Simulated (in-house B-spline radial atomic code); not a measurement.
# Si⁴⁺: G0W0 and RPA against the share of exact exchange in the start

How do the highest level of Si⁴⁺ and its G0W0 correction move as exact exchange is mixed into PBE?

Method: RPA, second order, AC-SOSEX and G0W0 (contour deformation) on a non-relativistic mean field, all electrons; no spin-orbit coupling, Breit or QED terms. Code: an in-house B-spline radial atomic code, version 1.

**What was measured.**

From NIST Atomic Spectra Database, ionization energies: ionisation energy of Si⁴⁺ 166.767 eV.

The runs below are set against these values where they give the same quantity.

## Step 1: The system

```
element                  : silicon (Z = 14)
charge                   : +4
electrons                : 10
configuration            : [He] 2s2 2p6
Hamiltonian              : non-relativistic, point nucleus
shares of exact exchange : 0.00, 0.10, 0.20, 0.30, 0.40, 0.50, 0.60, 0.70, 0.80, 0.90, 1.00
```

The outer shells:

Si4+
```
[He] core
2s [↑↓]
2p [↑↓][↑↓][↑↓]
```

## Step 2: The run with 0 % exact exchange

Settings, as recorded:

```ini
Z = 14
electrons = 10.0
configuration = [He] 2s2 2p6
hamiltonian = nr
method = pbeh
lmax = 9
exact_exchange_fraction = 0.0
spin_polarised = False
box_radius = 11.96
intervals = 47
```

The run is started by

```
python run_gw.py task.json out
```

One command runs all members of the session, one after another, from task.json.

The program writes no log. Results of the run, from its result record (rounded, main fields):

```text
{
  "status": "converged",
  "energies [hartree]": {
    "mean_field": -285.428092,
    "exx_total": -285.1744262,
    "exchange": -19.17128914,
    "rpa": -0.61134675,
    "rpa_summed": -0.6083236,
    "direct_second_order": -0.67875728,
    "second_order_exchange": 0.2399502,
    "sosex": 0.22297331
  },
  "rpa_by_multipole [hartree]": [-0.178087, -0.251907, -0.0918871, -0.0514865, -0.0183979, -0.00818388, -0.00416858, -0.00233235, -0.00139769, -0.000398263, -7.78621e-05],
  "polarisability [bohr^3: independent particles, RPA]": [0.191714, 0.164321],
  "gap [hartree]": 3.613341,
  "levels [hartree]": [
    {"name": "2p", "occ": 1, "e": -5.458042, "sx": -2.485935, "vxc": -1.737338, "sc": 0.08542438, "z": 0.9645468, "qp": -6.121911, "tail": -0.000697499},
    {"name": "2s", "occ": 1, "e": -7.042996, "sx": -2.77018, "vxc": -1.731715, "sc": 0.2030216, "z": 0.9427937, "qp": -7.879099, "tail": -0.0006598334},
    {"name": "3s", "occ": 0, "e": -1.8447, "sx": -0.1320011, "vxc": -0.3504601, "sc": -0.02204027, "z": 0.9962805, "qp": -1.648378, "tail": -9.607839e-05}
  ]
}
```

Run time: 0.8 s. Hardware: 1 thread, shared host.

In the record, exx_total is the Hartree-Fock functional on the start's orbitals, rpa_summed the RPA energy up to lmax and rpa the same with the tail beyond it, gap the smallest same-spin excitation energy of the start. For a level, e is the start's value, sx and sc the exchange and correlation self-energies, vxc the start's own term, z the quasi-particle weight, and qp = e + sx − vxc + sc + tail. Deeper levels of weight under 0.85 meet poles of the self-energy and are not shown.

G0W0 moves 2p down by 18.1 eV, to -166.59 eV.

The largest part of the RPA energy comes from multipole 1 (41 % of the sum).

## Step 3: The run with 10 % exact exchange

Settings: those of step 2 with these lines changed.

```diff
@@ -6,3 +6,3 @@
 lmax = 9
-exact_exchange_fraction = 0.0
+exact_exchange_fraction = 0.1
 spin_polarised = False
```

Results of the run:

```text
{
  "status": "converged",
  "energies [hartree]": {
    "mean_field": -285.4417975,
    "exx_total": -285.1758633,
    "exchange": -19.17655276,
    "rpa": -0.60507915,
    "rpa_summed": -0.60205718,
    "direct_second_order": -0.67034133,
    "second_order_exchange": 0.2372273,
    "sosex": 0.22077974
  },
  "rpa_by_multipole [hartree]": [-0.175474, -0.249485, -0.0911189, -0.051127, -0.0183238, -0.00816372, -0.00416216, -0.00233013, -0.00139692, -0.000398095, -7.78506e-05],
  "polarisability [bohr^3: independent particles, RPA]": [0.186873, 0.16054],
  "gap [hartree]": 3.713427,
  "levels [hartree]": [
    {"name": "2p", "occ": 1, "e": -5.536404, "sx": -2.486501, "vxc": -1.818134, "sc": 0.08011837, "z": 0.9668144, "qp": -6.125352, "tail": -0.0006989086},
    {"name": "2s", "occ": 1, "e": -7.150958, "sx": -2.772829, "vxc": -1.843367, "sc": 0.1927946, "z": 0.9483376, "qp": -7.888289, "tail": -0.0006635734},
    {"name": "3s", "occ": 0, "e": -1.822977, "sx": -0.1281734, "vxc": -0.3225135, "sc": -0.02123934, "z": 0.9965099, "qp": -1.649969, "tail": -9.347336e-05}
  ]
}
```

Run time: 0.8 s. Hardware: 1 thread, shared host.

Highest level 2p: -150.65 eV in the start, -166.68 eV after G0W0, weight 0.97.

## Step 4: The run with 20 % exact exchange

Settings: those of step 3 with these lines changed.

```diff
@@ -6,3 +6,3 @@
 lmax = 9
-exact_exchange_fraction = 0.1
+exact_exchange_fraction = 0.2
 spin_polarised = False
```

Results of the run:

```text
{
  "status": "converged",
  "energies [hartree]": {
    "mean_field": -285.4556797,
    "exx_total": -285.1771126,
    "exchange": -19.18178279,
    "rpa": -0.5989804,
    "rpa_summed": -0.59595963,
    "direct_second_order": -0.66220544,
    "second_order_exchange": 0.23459254,
    "sosex": 0.218647
  },
  "rpa_by_multipole [hartree]": [-0.172943, -0.247124, -0.0903682, -0.0507747, -0.0182506, -0.00814368, -0.00415575, -0.00232791, -0.00139614, -0.000397925, -7.78387e-05],
  "polarisability [bohr^3: independent particles, RPA]": [0.182256, 0.156921],
  "gap [hartree]": 3.813228,
  "levels [hartree]": [
    {"name": "2p", "occ": 1, "e": -5.614848, "sx": -2.487064, "vxc": -1.899008, "sc": 0.07519857, "z": 0.9688501, "qp": -6.128405, "tail": -0.0007001543},
    {"name": "2s", "occ": 1, "e": -7.259145, "sx": -2.775453, "vxc": -1.955235, "sc": 0.1835637, "z": 0.9529443, "qp": -7.896466, "tail": -0.0006666588},
    {"name": "1s", "occ": 1, "e": -68.15279, "sx": -8.945138, "vxc": -6.269411, "sc": 1.007024, "z": 0.8587082, "qp": -69.82165, "tail": -0.0001580277},
    {"name": "3s", "occ": 0, "e": -1.80162, "sx": -0.1244029, "vxc": -0.295221, "sc": -0.02046987, "z": 0.9967225, "qp": -1.651362, "tail": -9.089764e-05}
  ]
}
```

It took 0.8 s on 1 thread, shared host.

Highest level 2p: -152.79 eV in the start, -166.76 eV after G0W0, weight 0.97.

## Step 5: The run with 30 % exact exchange

Settings: those of step 4 with these lines changed.

```diff
@@ -6,3 +6,3 @@
 lmax = 9
-exact_exchange_fraction = 0.2
+exact_exchange_fraction = 0.3
 spin_polarised = False
```

Results of the run:

```text
{
  "status": "converged",
  "energies [hartree]": {
    "mean_field": -285.4697371,
    "exx_total": -285.1781772,
    "exchange": -19.18697977,
    "rpa": -0.59304269,
    "rpa_summed": -0.59002314,
    "direct_second_order": -0.65433375,
    "second_order_exchange": 0.23204101,
    "sosex": 0.21657216
  },
  "rpa_by_multipole [hartree]": [-0.17049, -0.244821, -0.0896344, -0.0504294, -0.0181782, -0.00812377, -0.00414937, -0.00232569, -0.00139536, -0.000397752, -7.78264e-05],
  "polarisability [bohr^3: independent particles, RPA]": [0.177849, 0.153454],
  "gap [hartree]": 3.91274,
  "levels [hartree]": [
    {"name": "2p", "occ": 1, "e": -5.693371, "sx": -2.487623, "vxc": -1.979959, "sc": 0.07062511, "z": 0.9706857, "qp": -6.131111, "tail": -0.0007012587},
    {"name": "2s", "occ": 1, "e": -7.367556, "sx": -2.778052, "vxc": -2.067316, "sc": 0.1751699, "z": 0.9568443, "qp": -7.903791, "tail": -0.0006692506},
    {"name": "1s", "occ": 1, "e": -68.48914, "sx": -8.94606, "vxc": -6.608287, "sc": 0.9458675, "z": 0.878078, "qp": -69.88121, "tail": -0.0001611208},
    {"name": "3s", "occ": 0, "e": -1.780631, "sx": -0.1206899, "vxc": -0.2685914, "sc": -0.01972996, "z": 0.9969199, "qp": -1.652548, "tail": -8.835198e-05}
  ]
}
```

Run time: 0.8 s. Hardware: 1 thread, shared host.

G0W0 moves 2p down by 11.9 eV, to -166.84 eV.

## Step 6: The run with 40 % exact exchange

Settings: those of step 5 with these lines changed.

```diff
@@ -6,3 +6,3 @@
 lmax = 9
-exact_exchange_fraction = 0.3
+exact_exchange_fraction = 0.4
 spin_polarised = False
```

Results of the run:

```text
{
  "status": "converged",
  "energies [hartree]": {
    "mean_field": -285.4839683,
    "exx_total": -285.1790599,
    "exchange": -19.19214421,
    "rpa": -0.58725873,
    "rpa_summed": -0.58424041,
    "direct_second_order": -0.64671167,
    "second_order_exchange": 0.22956815,
    "sosex": 0.21455245
  },
  "rpa_by_multipole [hartree]": [-0.168111, -0.242574, -0.0889168, -0.0500909, -0.0181067, -0.00810399, -0.00414299, -0.00232346, -0.00139456, -0.000397577, -7.78138e-05],
  "polarisability [bohr^3: independent particles, RPA]": [0.173637, 0.15013],
  "gap [hartree]": 4.01196,
  "levels [hartree]": [
    {"name": "2p", "occ": 1, "e": -5.771973, "sx": -2.488178, "vxc": -2.060988, "sc": 0.0663635, "z": 0.9723478, "qp": -6.133503, "tail": -0.0007022404},
    {"name": "2s", "occ": 1, "e": -7.476186, "sx": -2.780626, "vxc": -2.179607, "sc": 0.1674912, "z": 0.9601942, "qp": -7.910385, "tail": -0.0006714576},
    {"name": "1s", "occ": 1, "e": -68.8256, "sx": -8.946984, "vxc": -6.947274, "sc": 0.8925815, "z": 0.893456, "qp": -69.9329, "tail": -0.0001634844},
    {"name": "3s", "occ": 0, "e": -1.760014, "sx": -0.1170351, "vxc": -0.2426333, "sc": -0.01901787, "z": 0.9971034, "qp": -1.653519, "tail": -8.583719e-05}
  ]
}
```

It took 0.8 s on 1 thread, shared host.

Highest level 2p: -157.06 eV in the start, -166.90 eV after G0W0, weight 0.97.

## Step 7: The run with 50 % exact exchange

Settings: those of step 6 with these lines changed.

```diff
@@ -6,3 +6,3 @@
 lmax = 9
-exact_exchange_fraction = 0.4
+exact_exchange_fraction = 0.5
 spin_polarised = False
```

Results of the run:

```text
{
  "status": "converged",
  "energies [hartree]": {
    "mean_field": -285.4983719,
    "exx_total": -285.1797637,
    "exchange": -19.19727664,
    "rpa": -0.58162169,
    "rpa_summed": -0.57860462,
    "direct_second_order": -0.63932575,
    "second_order_exchange": 0.22716977,
    "sosex": 0.21258533
  },
  "rpa_by_multipole [hartree]": [-0.165803, -0.240381, -0.0882148, -0.0497588, -0.0180359, -0.00808434, -0.00413664, -0.00232123, -0.00139377, -0.0003974, -7.78007e-05],
  "polarisability [bohr^3: independent particles, RPA]": [0.169609, 0.146941],
  "gap [hartree]": 4.110885,
  "levels [hartree]": [
    {"name": "2p", "occ": 1, "e": -5.850654, "sx": -2.48873, "vxc": -2.142092, "sc": 0.06238375, "z": 0.9738584, "qp": -6.135611, "tail": -0.0007031152},
    {"name": "2s", "occ": 1, "e": -7.585034, "sx": -2.783176, "vxc": -2.292106, "sc": 0.1604306, "z": 0.963105, "qp": -7.916347, "tail": -0.0006733575},
    {"name": "1s", "occ": 1, "e": -69.16217, "sx": -8.947911, "vxc": -7.286374, "sc": 0.8456202, "z": 0.905861, "qp": -69.97826, "tail": -0.0001653096},
    {"name": "3s", "occ": 0, "e": -1.739769, "sx": -0.113439, "vxc": -0.217355, "sc": -0.01833207, "z": 0.9972743, "qp": -1.654268, "tail": -8.335413e-05}
  ]
}
```

It took 0.8 s on 1 thread, shared host.

Highest level 2p: -159.20 eV in the start, -166.96 eV after G0W0, weight 0.97.

## Step 8: The run with 60 % exact exchange

Settings: those of step 7 with these lines changed.

```diff
@@ -6,3 +6,3 @@
 lmax = 9
-exact_exchange_fraction = 0.5
+exact_exchange_fraction = 0.6
 spin_polarised = False
```

Results of the run:

```text
{
  "status": "converged",
  "energies [hartree]": {
    "mean_field": -285.5129466,
    "exx_total": -285.1802912,
    "exchange": -19.20237753,
    "rpa": -0.5761252,
    "rpa_summed": -0.57310939,
    "direct_second_order": -0.63216358,
    "second_order_exchange": 0.22484201,
    "sosex": 0.21066839
  },
  "rpa_by_multipole [hartree]": [-0.163561, -0.23824, -0.0875276, -0.0494329, -0.0179659, -0.0080648, -0.0041303, -0.00231899, -0.00139296, -0.000397221, -7.77874e-05],
  "polarisability [bohr^3: independent particles, RPA]": [0.165752, 0.143877],
  "gap [hartree]": 4.209514,
  "levels [hartree]": [
    {"name": "2p", "occ": 1, "e": -5.929411, "sx": -2.489278, "vxc": -2.223271, "sc": 0.05865977, "z": 0.9752362, "qp": -6.137462, "tail": -0.0007036143},
    {"name": "2s", "occ": 1, "e": -7.694097, "sx": -2.785702, "vxc": -2.404809, "sc": 0.1539098, "z": 0.9656588, "qp": -7.921754, "tail": -0.0006750072},
    {"name": "1s", "occ": 1, "e": -69.49885, "sx": -8.948842, "vxc": -7.625585, "sc": 0.8038219, "z": 0.9160036, "qp": -70.01845, "tail": -0.0001542806},
    {"name": "3s", "occ": 0, "e": -1.719897, "sx": -0.1099023, "vxc": -0.1927642, "sc": -0.01767113, "z": 0.9974337, "qp": -1.654787, "tail": -8.090369e-05}
  ]
}
```

Run time: 0.8 s. Hardware: 1 thread, shared host.

G0W0 moves 2p down by 5.66 eV, to -167.01 eV.

## Step 9: The run with 70 % exact exchange

Settings: those of step 8 with these lines changed.

```diff
@@ -6,3 +6,3 @@
 lmax = 9
-exact_exchange_fraction = 0.6
+exact_exchange_fraction = 0.7
 spin_polarised = False
```

Results of the run:

```text
{
  "status": "converged",
  "energies [hartree]": {
    "mean_field": -285.5276911,
    "exx_total": -285.1806452,
    "exchange": -19.20744737,
    "rpa": -0.57076327,
    "rpa_summed": -0.56774873,
    "direct_second_order": -0.62521363,
    "second_order_exchange": 0.22258129,
    "sosex": 0.20879942
  },
  "rpa_by_multipole [hartree]": [-0.161384, -0.236147, -0.0868548, -0.0491131, -0.0178967, -0.00804539, -0.00412397, -0.00231676, -0.00139215, -0.00039704, -7.77737e-05],
  "polarisability [bohr^3: independent particles, RPA]": [0.162056, 0.140932],
  "gap [hartree]": 4.307844,
  "levels [hartree]": [
    {"name": "2p", "occ": 1, "e": -6.008245, "sx": -2.489823, "vxc": -2.304524, "sc": 0.05516824, "z": 0.9764972, "qp": -6.13908, "tail": -0.0007044949},
    {"name": "2s", "occ": 1, "e": -7.803371, "sx": -2.788204, "vxc": -2.517715, "sc": 0.1478643, "z": 0.9679173, "qp": -7.926673, "tail": -0.0006762306},
    {"name": "1s", "occ": 1, "e": -69.83564, "sx": -8.949774, "vxc": -7.964909, "sc": 0.7662744, "z": 0.92439, "qp": -70.0544, "tail": -0.0001660237},
    {"name": "3s", "occ": 0, "e": -1.700401, "sx": -0.1064256, "vxc": -0.1688681, "sc": -0.01703381, "z": 0.9975825, "qp": -1.655071, "tail": -7.848679e-05}
  ]
}
```

Run time: 0.8 s. Hardware: 1 thread, shared host.

The 2p level moves from -163.49 to -167.05 eV (weight 0.98).

## Step 10: The run with 80 % exact exchange

Settings: those of step 9 with these lines changed.

```diff
@@ -6,3 +6,3 @@
 lmax = 9
-exact_exchange_fraction = 0.7
+exact_exchange_fraction = 0.8
 spin_polarised = False
```

Results of the run:

```text
{
  "status": "converged",
  "energies [hartree]": {
    "mean_field": -285.5426041,
    "exx_total": -285.1808282,
    "exchange": -19.21248673,
    "rpa": -0.56553026,
    "rpa_summed": -0.56251701,
    "direct_second_order": -0.61846525,
    "second_order_exchange": 0.22038426,
    "sosex": 0.20697632
  },
  "rpa_by_multipole [hartree]": [-0.159267, -0.234102, -0.0861958, -0.048799, -0.0178282, -0.0080261, -0.00411766, -0.00231451, -0.00139134, -0.000396857, -7.77596e-05],
  "polarisability [bohr^3: independent particles, RPA]": [0.158512, 0.138099],
  "gap [hartree]": 4.405873,
  "levels [hartree]": [
    {"name": "2p", "occ": 1, "e": -6.087153, "sx": -2.490364, "vxc": -2.38585, "sc": 0.0518891, "z": 0.9776547, "qp": -6.140483, "tail": -0.0007052034},
    {"name": "2s", "occ": 1, "e": -7.912856, "sx": -2.790684, "vxc": -2.63082, "sc": 0.1422402, "z": 0.9699285, "qp": -7.931157, "tail": -0.0006777127},
    {"name": "1s", "occ": 1, "e": -70.17253, "sx": -8.95071, "vxc": -8.304344, "sc": 0.7322846, "z": 0.9313742, "qp": -70.08679, "tail": -0.0001685229},
    {"name": "3s", "occ": 0, "e": -1.681281, "sx": -0.1030097, "vxc": -0.1456735, "sc": -0.01641894, "z": 0.9977215, "qp": -1.655112, "tail": -7.610439e-05}
  ]
}
```

Run time: 0.8 s. Hardware: 1 thread, shared host.

The 2p level moves from -165.64 to -167.09 eV (weight 0.98).

## Step 11: The run with 90 % exact exchange

Settings: those of step 10 with these lines changed.

```diff
@@ -6,3 +6,3 @@
 lmax = 9
-exact_exchange_fraction = 0.8
+exact_exchange_fraction = 0.9
 spin_polarised = False
```

Results of the run:

```text
{
  "status": "converged",
  "energies [hartree]": {
    "mean_field": -285.5576842,
    "exx_total": -285.1808431,
    "exchange": -19.21749593,
    "rpa": -0.56042091,
    "rpa_summed": -0.55740896,
    "direct_second_order": -0.61190854,
    "second_order_exchange": 0.21824784,
    "sosex": 0.20519714
  },
  "rpa_by_multipole [hartree]": [-0.157209, -0.232103, -0.0855502, -0.0484906, -0.0177605, -0.00800693, -0.00411137, -0.00231227, -0.00139052, -0.000396672, -7.77452e-05],
  "polarisability [bohr^3: independent particles, RPA]": [0.155109, 0.135372],
  "gap [hartree]": 4.503598,
  "levels [hartree]": [
    {"name": "2p", "occ": 1, "e": -6.166136, "sx": -2.490902, "vxc": -2.467249, "sc": 0.04880437, "z": 0.9787202, "qp": -6.141691, "tail": -0.0007057772},
    {"name": "2s", "occ": 1, "e": -8.022548, "sx": -2.793141, "vxc": -2.744123, "sc": 0.1369924, "z": 0.9717313, "qp": -7.935252, "tail": -0.0006787754},
    {"name": "1s", "occ": 1, "e": -70.50954, "sx": -8.951648, "vxc": -8.64389, "sc": 0.7012824, "z": 0.9372063, "qp": -70.11618, "tail": -0.0001660035},
    {"name": "3s", "occ": 0, "e": -1.662538, "sx": -0.09965537, "vxc": -0.1231863, "sc": -0.01582548, "z": 0.9978516, "qp": -1.654906, "tail": -7.375744e-05}
  ]
}
```

Wall time 0.8 s (1 thread, shared host).

Highest level 2p: -167.79 eV in the start, -167.12 eV after G0W0, weight 0.98.

## Step 12: The run with 100 % exact exchange

Settings: those of step 11 with these lines changed.

```diff
@@ -6,3 +6,3 @@
 lmax = 9
-exact_exchange_fraction = 0.9
+exact_exchange_fraction = 1.0
 spin_polarised = False
```

Results of the run:

```text
{
  "status": "converged",
  "energies [hartree]": {
    "mean_field": -285.5729303,
    "exx_total": -285.1806923,
    "exchange": -19.2224755,
    "rpa": -0.55543024,
    "rpa_summed": -0.5524196,
    "direct_second_order": -0.60553426,
    "second_order_exchange": 0.21616915,
    "sosex": 0.20346004
  },
  "rpa_by_multipole [hartree]": [-0.155207, -0.230147, -0.0849173, -0.0481877, -0.0176935, -0.00798788, -0.00410509, -0.00231002, -0.0013897, -0.000396485, -7.77305e-05],
  "polarisability [bohr^3: independent particles, RPA]": [0.151841, 0.132745],
  "gap [hartree]": 4.60102,
  "levels [hartree]": [
    {"name": "2p", "occ": 1, "e": -6.245192, "sx": -2.491437, "vxc": -2.548719, "sc": 0.04589802, "z": 0.9797041, "qp": -6.142719, "tail": -0.0007062454},
    {"name": "2s", "occ": 1, "e": -8.132445, "sx": -2.795575, "vxc": -2.857621, "sc": 0.1320822, "z": 0.973355, "qp": -7.938996, "tail": -0.0006795426},
    {"name": "1s", "occ": 1, "e": -70.84664, "sx": -8.952589, "vxc": -8.983548, "sc": 0.6727945, "z": 0.9420463, "qp": -70.14306, "tail": -0.0001613089},
    {"name": "3s", "occ": 0, "e": -1.644172, "sx": -0.09636337, "vxc": -0.1014116, "sc": -0.01525249, "z": 0.9979735, "qp": -1.654448, "tail": -7.144692e-05}
  ]
}
```

Run time: 0.8 s. Hardware: 1 thread, shared host.

G0W0 moves 2p up by 2.79 eV, to -167.15 eV.

## Step 13: The members side by side

| share | level | mean field (eV) | G0W0 (eV) | weight | RPA (hartree) | RPA+SOSEX (hartree) | α, direct RPA (bohr³) | time | miss (eV) |
| --- | --- | --- | --- | --- | --- | --- | --- | --- | --- |
| 0.00 | 2p | -148.52 | -166.59 | 0.965 | -0.61135 | -0.38837 | 0.1643 | 0.8 s | -0.181 |
| 0.10 | 2p | -150.65 | -166.68 | 0.967 | -0.60508 | -0.38430 | 0.1605 | 0.8 s | -0.0877 |
| 0.20 | 2p | -152.79 | -166.76 | 0.969 | -0.59898 | -0.38033 | 0.1569 | 0.8 s | -0.00459 |
| 0.30 | 2p | -154.92 | -166.84 | 0.971 | -0.59304 | -0.37647 | 0.1535 | 0.8 s | +0.0690 |
| 0.40 | 2p | -157.06 | -166.90 | 0.972 | -0.58726 | -0.37271 | 0.1501 | 0.8 s | +0.134 |
| 0.50 | 2p | -159.20 | -166.96 | 0.974 | -0.58162 | -0.36904 | 0.1469 | 0.8 s | +0.191 |
| 0.60 | 2p | -161.35 | -167.01 | 0.975 | -0.57613 | -0.36546 | 0.1439 | 0.8 s | +0.242 |
| 0.70 | 2p | -163.49 | -167.05 | 0.976 | -0.57076 | -0.36196 | 0.1409 | 0.8 s | +0.286 |
| 0.80 | 2p | -165.64 | -167.09 | 0.978 | -0.56553 | -0.35855 | 0.1381 | 0.8 s | +0.324 |
| 0.90 | 2p | -167.79 | -167.12 | 0.979 | -0.56042 | -0.35522 | 0.1354 | 0.8 s | +0.357 |
| 1.00 | 2p | -169.94 | -167.15 | 0.980 | -0.55543 | -0.35197 | 0.1327 | 0.8 s | +0.385 |

The miss is the G0W0 removal energy (the level with its sign changed) less the measured ionisation energy, 166.77 eV. Times are single runs on a shared host.

## Step 14: What came out

| quantity | value |
| --- | --- |
| highest level, mean field (range over the runs) | -169.94 to -148.52 eV |
| highest level, G0W0 (range over the runs) | -167.15 to -166.59 eV |
| RPA correlation energy | -0.6113 to -0.5554 hartree |
| RPA+SOSEX | -0.3884 to -0.3520 hartree |
| measured ionisation energy (2p shell) | 166.77 eV (NIST Atomic Spectra Database, ionization energies) |
| G0W0 removal energy less that value | -0.181 to +0.385 eV |

**Reading.** The starts spread the highest level over 21.4 eV; after G0W0 0.57 eV remain, 2.6 % of that. Without exact exchange the level is bound too weakly, and G0W0 lowers it by 18 eV. The correction changes sign near 87 % exact exchange, where the start's level already equals its G0W0 level. The RPA energy is largest in size at 0 % exact exchange and smallest at 100 % exact exchange, 9.1 % apart; over the runs it loosely follows the gap of the start, as smaller excitation energies give more correlation. The measured ionisation energy is 166.77 eV; G0W0 misses it by -0.0046 eV at best (at 20 % exact exchange) and +0.38 eV at worst (at 100 % exact exchange). Relativity is left out, and for this shell its effect can be as large as the miss, so the comparison tests the Hamiltonian as much as the method.
